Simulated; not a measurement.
# The series with 60 electrons, Nd to No⁴²⁺

An exercise on one series of results from a longer session: the logs are not shown, and one member is left open.

Method: scalar-relativistic Kohn-Sham, PBE, spin-polarised, spherical densities, finite nucleus; open shells are filled with parallel spins first. Code: a radial shooting solver on a logarithmic mesh, Libxc functionals.

## Starting point

```
electrons     : 60
ions          : Nd, Sm²⁺, Gd⁴⁺, Dy⁶⁺, Er⁸⁺, Yb¹⁰⁺, Hf¹²⁺, W¹⁴⁺, Os¹⁶⁺, Pt¹⁸⁺, Hg²⁰⁺, Pb²²⁺, Po²⁴⁺, Rn²⁶⁺, Ra²⁸⁺, Th³⁰⁺, U³²⁺, Pu³⁴⁺, Cm³⁶⁺, Cf³⁸⁺, Fm⁴⁰⁺, No⁴²⁺
configuration : NIST ground configuration of each
```

The first run:

Input:

```text
Z 60
configuration [Xe] 4f4 6s2
relativity scalar-relativistic
functional pbe,pbe
spin polarised
nucleus finite rms 4.9123 fm
c 137.035999084
```

Steps of the session up to this table: Nd, [Xe] 4f4 6s2.

One table of the session follows, with a row left open; its other results are not shown here.

It belongs to the step «Nd, [Xe] 4f4 6s2». Radial moments (bohr):

| level | <r> | outermost maximum (interpolated) | 90 % within | nodes |
| --- | --- | --- | --- | --- |
| 5s up | 1.468 | 1.32 | 2.11 | 4 |
| 5s down | ? | ? | ? | ? |
| 5p up | 1.720 | 1.49 | 2.52 | 3 |
| 5p down | 1.748 | 1.51 | 2.57 | 3 |
| 6s up | 4.398 | 3.76 | 6.48 | 5 |
| 6s down | 4.512 | 3.86 | 6.65 | 5 |
| 4f up | 1.102 | 0.663 | 1.95 | 0 |
| 4f down | 1.270 | 0.665 | 2.31 | 0 |

Estimate the missing values for 5s down.

As computed: <r>: 1.484; outermost maximum (interpolated): 1.33; 90 % within: 2.14; nodes: 4. In the column «<r>» it lies between 5s up (1.468) and 5p up (1.720).

Run times: 22 timed runs behind this needed 0.23 to 0.29 s of wall time each (median 0.25 s), on one thread (processor not recorded).
